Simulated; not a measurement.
# Al3Ni2: other elements on the same sites, part 3 of 3

Aim: put other elements on the sites of Al3Ni2 (Ni → Cu; Ni → Pt), relax each crystal within the symmetry of the start, and see how size, gap and stability follow.

DFT PBE, scalar-relativistic, plane waves, PAW. Earlier steps stand in the parts before.

## (10) The relaxation (Al3Pt2)

File input.yaml:

```yaml
crystal:
  lattice:
    - [4.2475176467, 0.0, 0.0]
    - [-2.1237588234, 3.678458185, 0.0]
    - [0.0, 0.0, 5.218000272]
  atoms:
    - { symbol: Al, position: [0.0, 0.0, 0.0] }
    - { symbol: Al, position: [0.3333333333, 0.6666666667, 0.6469934529] }
    - { symbol: Al, position: [0.6666666667, 0.3333333333, 0.3530065471] }
    - { symbol: Pt, position: [0.3333333333, 0.6666666667, 0.166594066] }
    - { symbol: Pt, position: [0.6666666667, 0.3333333333, 0.833405934] }
basis:
  ecutwfc: 420
kpoints:
  mp_grid: { grid: [9, 9, 8] }
hamiltonian:
  xc: pbe
scf:
  occupations: { method: gaussian, width: 0.1 }
output:
  forces: true
  stress: true
  eigenvalues: true
relax:
  adjacent_minimum: "off"
  f_tol: 0.01
  max_steps: 60
  cell: { stress_tol: 0.1 }
```

Run with:

```bash
dft run input.yaml --threads 1 --pin off --max-ram 2560MiB --backend cpu --events-out ev --progress --plain --runs-dir out
```

Log:

```text
Warning: RAYON_NUM_THREADS=1 ignored (pool sized by the plan → 1); use --threads N
Engine: dft, aarch64-unknown-linux-gnu
Pseudopotentials: kind: paw
Pseudopotential: Al, paw, valence charge 3, recommended cutoff 420 eV (normal), Al.paw
Pseudopotential: Pt, paw, valence charge 18, recommended cutoff 420 eV (normal), Pt.paw
Functional definition: PBE
  parameter kappa = 0.804
  parameter beta = 0.06672455060314922
  exchange = pbe_x(kappa = kappa, mu = beta*pi^2/3)
  correlation = pbe_c(beta = beta)
Crystal: 5 atoms, lattice volume = 81.528 Å³
Basis set: ecut = 420 eV, 1595 PW (Γ), exchange–correlation on 60×60×72 points (8 copies of the dense FFT grid, shifted against one another)
Bands: 28, of which v1, the nominal top of the filled ones, is band 23 counted from 1 (22 counted from 0)
Symmetry: 12 space group operations
Space group: P-3m1 (ITA 164), of the structure as read, at distance tolerance 4.3e-5 Å
k-points: 81 of 648
Non-local potential: Al, projectors of the file, l = 0: 2, l = 1: 2, l = 2: 1
Non-local potential: Pt, projectors of the file, l = 0: 3, l = 1: 2, l = 2: 2, l = 3: 1
PAW form: soft (Blöchl's): semilocal exchange-correlation on the pseudo side does not see the compensation charge
PAW one-centre angular grid: Al, 110 points (default); XC on 64 Gauss nodes
PAW one-centre angular grid: Pt, 590 points (default); XC on 64 Gauss nodes
Initial density: superposition of atomic densities (neutral atoms: chi_scale 0, normalization atom), corrected by the library's trained network
Initial wavefunctions: pseudopotential atomic-orbital guess
Functional: x = pbe(κ = 0.804, μ = 0.2195149727645171), c = pbe(β = 0.06672455060314922)
SCF iter   1: F=—  HF=-26663.465979 eV  |F-HF|=—  |Δ(HF+E_count)|=         —  Δρ=4.10e-3  dr2=1.80e-2  ethr=1.77e-3  ⟨swp⟩=6.3  Hψ=10209  notcnv=0
preconditioner: auto → Kerker (q_TF=auto, 2.471 Å⁻¹)  [metal: Δε(μ)=0.042 eV  Ē_g=7.836 eV  σ=0.100 eV  W_gap=0.23  n_scr=22 (ndim 8)  ℏωp=22.1 eV  f_vac=0.005  D(μ)=1.33/eV (n_scr^D=8)]
SCF iter   2: F=—  HF=-26663.464021 eV  |F-HF|=—  |Δ(HF+E_count)|=   1.96e-3  Δρ=1.53e-3  dr2=1.50e-3  ethr=4.01e-5  ⟨swp⟩=2.4  Hψ=4011  notcnv=0
SCF iter   3: F=—  HF=-26663.464130 eV  |F-HF|=—  |Δ(HF+E_count)|=   1.10e-4  Δρ=7.22e-4  dr2=4.19e-4  ethr=3.33e-6  ⟨swp⟩=1.1  Hψ=2243  notcnv=0
SCF iter   4: F=—  HF=-26663.464134 eV  |F-HF|=—  |Δ(HF+E_count)|=   3.98e-6  Δρ=9.23e-5  dr2=7.47e-6  ethr=9.31e-7  ⟨swp⟩=2.1  Hψ=3189  notcnv=0
SCF iter   5: F=—  HF=-26663.464099 eV  |F-HF|=—  |Δ(HF+E_count)|=   3.58e-5  Δρ=2.54e-5  dr2=7.01e-7  ethr=1.66e-8  ⟨swp⟩=2.0  Hψ=3350  notcnv=0
SCF iter   6: F=-26663.464099 eV  HF=-26663.464099 eV  |F-HF|=6.35e-9  |Δ(HF+E_count)|=   4.05e-8  Δρ=5.07e-6  dr2=2.10e-8  ethr=2.22e-10  ⟨swp⟩=9.0  Hψ=10852  notcnv=0
SCF 1 converged in 6 iterations: F = -26663.464099 eV  dr2 = 2.10e-8
relax step   1: F+E_penalty+E_count = -26663.46409862 eV  Δ(F+E_penalty+E_count) = +0.000e0 eV  max|allowed force component| = 1.528e-2 eV/Å  Δτ_max = 0.0000 Å  P = +0.004 GPa  Ω = 81.528 Å³  (6 SCF iters, dr2 threshold 1.00e-7 eV, accepted)
Crystal: 5 atoms, lattice volume = 81.512 Å³
Initial density: handed on by an earlier stage of this run
Initial wavefunctions: those handed on with the density
iter 1 solved again at ethr=1.88e-7 eV; its pass at ethr=3.10e-3 eV (dr2=8.46e-5 eV) is discarded
SCF iter   1: F=—  HF=-26663.464729 eV  |F-HF|=—  |Δ(HF+E_count)|=         —  Δρ=2.82e-4  dr2=6.36e-5  ethr=1.88e-7  ⟨swp⟩=3.0  Hψ=12095  notcnv=0
preconditioner: auto → Kerker (q_TF=auto, 2.471 Å⁻¹)  [metal: Δε(μ)=0.024 eV  Ē_g=7.811 eV  σ=0.100 eV  W_gap=0.14  n_scr=22 (ndim 8)  ℏωp=22.1 eV  f_vac=0.004  D(μ)=1.33/eV (n_scr^D=8)]
SCF iter   2: F=—  HF=-26663.464691 eV  |F-HF|=—  |Δ(HF+E_count)|=   3.79e-5  Δρ=1.61e-4  dr2=2.21e-5  ethr=1.41e-7  ⟨swp⟩=1.0  Hψ=2268  notcnv=0
SCF iter   3: F=—  HF=-26663.464686 eV  |F-HF|=—  |Δ(HF+E_count)|=   5.24e-6  Δρ=3.92e-5  dr2=2.21e-6  ethr=4.91e-8  ⟨swp⟩=2.6  Hψ=3416  notcnv=0
SCF iter   4: F=-26663.464685 eV  HF=-26663.464685 eV  |F-HF|=6.83e-8  |Δ(HF+E_count)|=   5.28e-7  Δρ=1.16e-5  dr2=1.62e-7  ethr=1.11e-9  ⟨swp⟩=5.5  Hψ=9509  notcnv=0
SCF 2 converged in 4 iterations: F = -26663.464685 eV  dr2 = 1.62e-7
relax step   2: F+E_penalty+E_count = -26663.46468541 eV  Δ(F+E_penalty+E_count) = -5.868e-4 eV  max|allowed force component| = 1.247e-2 eV/Å  Δτ_max = 0.0022 Å  P = -0.008 GPa  Ω = 81.512 Å³  energy of the carried Pulay correction = +6.080e-6 eV  (4 SCF iters, dr2 threshold 5.00e-7 eV, accepted)
Crystal: 5 atoms, lattice volume = 81.507 Å³
iter 1 solved again at ethr=4.36e-8 eV; its pass at ethr=3.10e-3 eV (dr2=1.96e-5 eV) is discarded
SCF iter   1: F=—  HF=-26663.464761 eV  |F-HF|=—  |Δ(HF+E_count)|=         —  Δρ=2.07e-4  dr2=2.10e-5  ethr=4.36e-8  ⟨swp⟩=2.8  Hψ=11121  notcnv=0
preconditioner: auto → Kerker (q_TF=auto, 2.471 Å⁻¹)  [metal: Δε(μ)=0.015 eV  Ē_g=7.811 eV  σ=0.100 eV  W_gap=0.08  n_scr=22 (ndim 8)  ℏωp=22.1 eV  f_vac=0.004  D(μ)=1.34/eV (n_scr^D=8)]
SCF iter   2: F=—  HF=-26663.464739 eV  |F-HF|=—  |Δ(HF+E_count)|=   2.20e-5  Δρ=1.16e-4  dr2=6.66e-6  ethr=4.36e-8  ⟨swp⟩=2.0  Hψ=3273  notcnv=0
SCF iter   3: F=—  HF=-26663.464730 eV  |F-HF|=—  |Δ(HF+E_count)|=   9.07e-6  Δρ=1.24e-5  dr2=2.29e-7  ethr=1.48e-8  ⟨swp⟩=2.0  Hψ=3294  notcnv=0
SCF iter   4: F=—  HF=-26663.464730 eV  |F-HF|=—  |Δ(HF+E_count)|=   2.62e-8  Δρ=5.95e-6  dr2=4.25e-8  ethr=5.10e-10  ⟨swp⟩=2.4  Hψ=3409  notcnv=0
SCF iter   5: F=-26663.464730 eV  HF=-26663.464730 eV  |F-HF|=2.58e-10  |Δ(HF+E_count)|=   8.22e-9  Δρ=1.63e-6  dr2=4.01e-9  ethr=2.16e-11  ⟨swp⟩=4.2  Hψ=7426  notcnv=0
SCF 3 converged in 5 iterations: F = -26663.464730 eV  dr2 = 4.01e-9
relax step   3: F+E_penalty+E_count = -26663.46472965 eV  Δ(F+E_penalty+E_count) = -4.424e-5 eV  max|allowed force component| = 1.785e-3 eV/Å  Δτ_max = 0.0018 Å  P = +0.005 GPa  Ω = 81.507 Å³  energy of the carried Pulay correction = +7.977e-6 eV  (5 SCF iters, dr2 threshold 9.72e-9 eV, accepted)
Initial wavefunctions: pseudopotential atomic-orbital guess (no wavefunctions were taken with the density)
iter 1 solved again at ethr=9.54e-8 eV; its pass at ethr=3.10e-3 eV (dr2=4.29e-5 eV) is discarded
SCF iter   1: F=—  HF=-26663.464759 eV  |F-HF|=—  |Δ(HF+E_count)|=         —  Δρ=7.05e-6  dr2=1.53e-8  ethr=9.54e-8  ⟨swp⟩=3.6  Hψ=16358  notcnv=0
SCF iter   2: F=—  HF=-26663.464736 eV  |F-HF|=—  |Δ(HF+E_count)|=   2.30e-5  Δρ=3.19e-6  dr2=4.40e-9  ethr=3.39e-11  ⟨swp⟩=3.0  Hψ=5192  notcnv=0
SCF iter   3: F=—  HF=-26663.464736 eV  |F-HF|=—  |Δ(HF+E_count)|=   2.00e-9  Δρ=1.85e-6  dr2=2.25e-9  ethr=9.78e-12  ⟨swp⟩=1.0  Hψ=2268  notcnv=0
SCF iter   4: F=—  HF=-26663.464736 eV  |F-HF|=—  |Δ(HF+E_count)|=   1.06e-9  Δρ=3.78e-7  dr2=2.49e-10  ethr=5.01e-12  ⟨swp⟩=2.4  Hψ=3319  notcnv=0
SCF iter   5: F=-26663.464736 eV  HF=-26663.464736 eV  |F-HF|=3.64e-12  |Δ(HF+E_count)|=  7.28e-11  Δρ=1.53e-7  dr2=1.50e-11  ethr=1.00e-12  ⟨swp⟩=4.9  Hψ=8179  notcnv=0
SCF 4 converged in 5 iterations: F = -26663.464736 eV  dr2 = 1.50e-11
relax step   4: F+E_penalty+E_count = -26663.46473625 eV  Δ(F+E_penalty+E_count) = -6.606e-6 eV  max|allowed force component| = 1.775e-3 eV/Å  Δτ_max = 0.0000 Å  P = +0.005 GPa  Ω = 81.507 Å³  stress off target by 7.38e-3 GPa  SCF on the basis re-selected at this cell (its energy is not comparable with the rows above)  (5 SCF iters)
basis re-selected at this cell: Δ(F+E_penalty+E_count) = -6.606e-6 eV, ΔP = -0.000 GPa vs the last step (what re-selecting the basis moved, of the pressure what is left beyond the Pulay correction that the steps carried, after the strain that the cell walked since its last selection, with what the two solves' SCF thresholds leave and, on support functions, any second-order correction that the steps lacked; it is no measure of the basis error at this ecutwfc). This SCF's stress stands 7.38e-3 GPa from its target on what of the cell is left free (relax.cell.stress_tol is 1.00e-1 GPa) and its largest allowed force component is 1.77e-3 eV/Å (relax.f_tol is 1.00e-2 eV/Å): within both
SCF converged after 5 iterations
Free energy (F): -26663.464736 eV
Harris-Foulkes:  -26663.464736 eV  (|F-HF|=3.64e-12)
Internal energy: -26663.458060 eV  (E = F + TS)
E sigma→0 (E₀):  -26663.461398 eV
Entropy (-TS):   -0.006676 eV (-1.335 meV/atom)
Fermi energy:    13.421905 eV
--- Per-component energies (eV) ---
  E_band       = -561.681255
  E_kinetic    = 1350.329223
  E_local      = -5292.324746  (includes V_loc(G=0)·N_el)
  E_nonlocal   = 424.746301
  E_hartree    = 2121.319084
  E_xc         = -647.075932
  E_vxc        = -698.358092  (∫ρ·V_xc dr)
  E_paw        = -20309.668575  (= ΣΔE_a)
  E_vpaw       = -588.712468  (= ΣTr[D̂ρ^β])
  E_aug_tail   = 0.000387  (compensation charges beyond the density's cutoff)
  E_ewald      = -4310.783803
  E_smearing   = -0.006676  (= −TS)
  E_closure    = 0.000000  (closes the sum)
  Σ components = -26663.464736   (vs F -26663.464736, Δ=0.00e0)
--- Forces (eV/Å), atoms counted from 1 ---
  atom   1  Al     0.00000000    -0.00000000     0.00000000
  atom   2  Al     0.00000000     0.00000000    -0.00121224
  atom   3  Al    -0.00000000    -0.00000000     0.00121224
  atom   4  Pt    -0.00000000    -0.00000000    -0.00177461
  atom   5  Pt     0.00000000     0.00000000     0.00177461
  max |Σ_I F_I| component: 1.39e-17 eV/Å
--- Stress (GPa, compression-positive) ---
        0.004129      -0.000000      -0.000000
        0.000000       0.004129      -0.000000
       -0.000000      -0.000000       0.007384
  P = ⅓ Tr σ = 0.0052 GPa (0.052 kbar)
--- Band table (eV; the first three rows and the last of 81) ---
  k-point 0: bands = ["-85.6217", "-85.6167", "-39.8909", "-39.8653", "-39.8653", "-39.8469", "-39.8230", "-39.8230", "2.5585", "6.4597", "7.6808", "7.7387", "7.7387", "8.3873", "8.3873", "9.4661", "9.4661", "10.6526", "10.6526", "10.7471", "11.2967", "14.8484", "14.8484", "16.3611", "17.3305", "17.3305", "17.3846", "18.8751"]
  k-point 1: bands = ["-85.6217", "-85.6167", "-39.8908", "-39.8653", "-39.8653", "-39.8471", "-39.8231", "-39.8231", "2.6447", "6.2831", "7.6137", "7.7089", "7.7089", "8.3730", "8.3730", "9.5276", "9.5276", "10.3062", "10.6566", "10.6566", "12.1585", "14.9209", "14.9209", "16.2305", "17.2744", "17.2744", "17.3255", "18.7592"]
  k-point 2: bands = ["-85.6217", "-85.6167", "-39.8905", "-39.8653", "-39.8653", "-39.8475", "-39.8231", "-39.8231", "2.8916", "5.7709", "7.5610", "7.6454", "7.6454", "8.3314", "8.3314", "9.6959", "9.6959", "10.0011", "10.6413", "10.6413", "13.5296", "15.1440", "15.1440", "15.9213", "17.0812", "17.0812", "17.2043", "18.5027"]
  k-point 80: bands = ["-85.6192", "-85.6192", "-39.8880", "-39.8880", "-39.8734", "-39.8263", "-39.8263", "-39.8172", "6.4840", "6.8037", "6.8037", "7.1487", "7.1487", "8.2174", "8.8681", "8.9372", "8.9372", "9.7326", "10.5444", "10.5444", "11.0042", "11.0042", "11.0647", "13.6706", "18.3405", "19.4767", "19.4767", "20.4636"]
--- Relaxed structure (3 steps of the walk, 3 accepted, 1 SCFs on fresh bases) ---
  F+E_penalty+E_count = -26663.46473625 eV   max|allowed force component| = 1.775e-3 eV/Å   (the final SCF, on the basis selected at the relaxed cell)
  cell:  # Å, volume = 81.5071 Å³
    - [4.2403019688064125, 2.8818474750058565e-11, 3.9573405635149973e-19]
    - [-2.1201509844281636, 3.6722092246891145, -5.936010845249274e-19]
    - [4.861522859876759e-19, -5.613603063532711e-19, 5.234449030769379]
  atoms:
    - { symbol: Al, position: [-8.389641444623274e-36, -7.024562680204736e-35, -2.3182538441796384e-69] }
    - { symbol: Al, position: [0.3333333333333333, 0.6666666666666667, 0.6467986803790262] }
    - { symbol: Al, position: [0.6666666666666667, 0.33333333333333337, 0.35320131962097384] }
    - { symbol: Pt, position: [0.3333333333333333, 0.6666666666666667, 0.16686886027074765] }
    - { symbol: Pt, position: [0.6666666666666667, 0.33333333333333337, 0.8331311397292523] }
```

Wall time 39 s (1 thread of Arm Neoverse V1, shared host); peak memory 0.43 GiB.

Step by step:

| step | energy from step 1 (eV/cell) | largest force component (eV/Å) | pressure (GPa) | volume (Å³) |
| --- | --- | --- | --- | --- |
| 1 | 0.0000 | 0.0153 | 0.00 | 81.53 |
| 2 | -0.0006 | 0.0125 | -0.01 | 81.51 |
| 3 | -0.0006 | 0.0018 | 0.01 | 81.51 |
| 4 | -0.0006 | 0.0018 | 0.01 | 81.51 |

Step 1 is the start. Step 4 repeats the geometry before it on a plane-wave basis chosen anew for that cell, so its energy need not be comparable with the rows above.

|  | before | after | change |
| --- | --- | --- | --- |
| a (Å) | 4.248 | 4.240 | -0.2 % |
| b (Å) | 4.248 | 4.240 | -0.2 % |
| c (Å) | 5.218 | 5.234 | +0.3 % |
| volume (Å³/atom) | 16.31 | 16.30 | 0.0 % |
| shortest distance (Å) | 2.507 | 2.512 | +0.2 % |
| space group (0.01 Å) | P-3m1 | P-3m1 | same |

The run keeps the 12 symmetry operations of the start, so it could not have lowered the symmetry.

## (11) A run with other settings

File input.yaml:

```yaml
crystal:
  lattice:
    - [4.2403019688, 0.0, 0.0]
    - [-2.1201509844, 3.6722092247, 0.0]
    - [0.0, 0.0, 5.2344490308]
  atoms:
    - { symbol: Al, position: [0.0, 0.0, 0.0] }
    - { symbol: Al, position: [0.3333333333, 0.6666666667, 0.6467986804] }
    - { symbol: Al, position: [0.6666666667, 0.3333333333, 0.3532013196] }
    - { symbol: Pt, position: [0.3333333333, 0.6666666667, 0.1668688603] }
    - { symbol: Pt, position: [0.6666666667, 0.3333333333, 0.8331311397] }
basis:
  ecutwfc: 420
kpoints:
  mp_grid: { grid: [9, 9, 8], shift: [0.5, 0.5, 0.5] }
hamiltonian:
  xc: pbe
scf:
  occupations: { method: tetrahedron_uncorrected }
  mixing: { preconditioner: ldos }
output:
  forces: true
  eigenvalues: true
  stress: true
```

Run with:

```bash
dft run input.yaml --threads 1 --pin off --max-ram 2560MiB --backend cpu --events-out ev --progress --plain --runs-dir out
```

Log:

```text
Error: inconsistent input (scf.mixing.preconditioner, scf.occupations.method): ldos needs the smeared local DOS at the Fermi level to build its model. With no smearing kernel (method: fixed, a smearing width below the step floor, tetrahedron integration, or explicit occupations) the LDOS field is never tabulated. Use a smearing scheme with a finite width, or preconditioner: auto
```

It took 0.03 s on 1 thread of Arm Neoverse V1, shared host; peak memory 0.031 GiB.

## (12) Why it ended so

Nothing was computed: the input was turned down at the start. The line that matters: «inconsistent input (scf.mixing.preconditioner, scf.occupations.method): ldos needs the smeared local DOS at the Fermi level to build its model. With no smearing kernel (method: fixed, a smearing width below the step floor ...»

The suspect setting: scf.occupations.method is tetrahedron_uncorrected; scf.mixing.preconditioner is ldos. 

Fix: delete scf.mixing.preconditioner (the default then holds) and set scf.occupations.method to gaussian.

## (13) The crystals compared

```csv
swap,formula,volume (Å³/atom),a (Å),b (Å),c (Å),gap (eV),space group,ΔH_f (eV/atom)
none,Al3Ni2,13.89,4.043,4.043,4.905,metal,P-3m1 (164),-0.612
Ni → Cu,Al3Cu2,14.99,4.144,4.144,5.037,metal,P-3m1 (164),-0.162
Ni → Pt,Al3Pt2,16.30,4.240,4.240,5.234,metal,P-3m1 (164),-0.983
```

Lengths are those of the computed cell. ΔH_f is taken against the elements in their standard states, computed with the same functional; temperature and zero-point motion are left out.

## (14) Outcome

This closing draws on all 3 parts.

```
                                                                                                                                          quantity                                                value
                                                                                                                                  Ni → Cu (Al3Cu2)  14.99 Å³/atom, gap none (metal), ΔH_f -0.16 eV/atom
                                                                                                                                  Ni → Pt (Al3Pt2)  16.30 Å³/atom, gap none (metal), ΔH_f -0.98 eV/atom
                                                           step 5, run with occupations.method fermi_dirac, occupations.width 1.0 (against step 4)          converged, 8 SCF cycles; not a sound result
step 11, run with mp_grid.shift [0.5, 0.5, 0.5], occupations.method tetrahedron_uncorrected, preconditioner ldos, width left out (against step 10)                                              refused
```

**Reading.** Per atom and against the relaxed parent, Al3Pt2 is the largest of the new crystals (+17.4 %) and Al3Cu2 the smallest (+7.9 %). All of them are metals at this level. Al3Pt2 has the lowest formation energy in this structure (-0.98 eV/atom). A negative value alone does not show stability: other structures and competing compounds were not computed. Spin-orbit coupling is left out for Pt. Spin polarisation is off in the runs that give these values; a magnetic solution could lie lower.
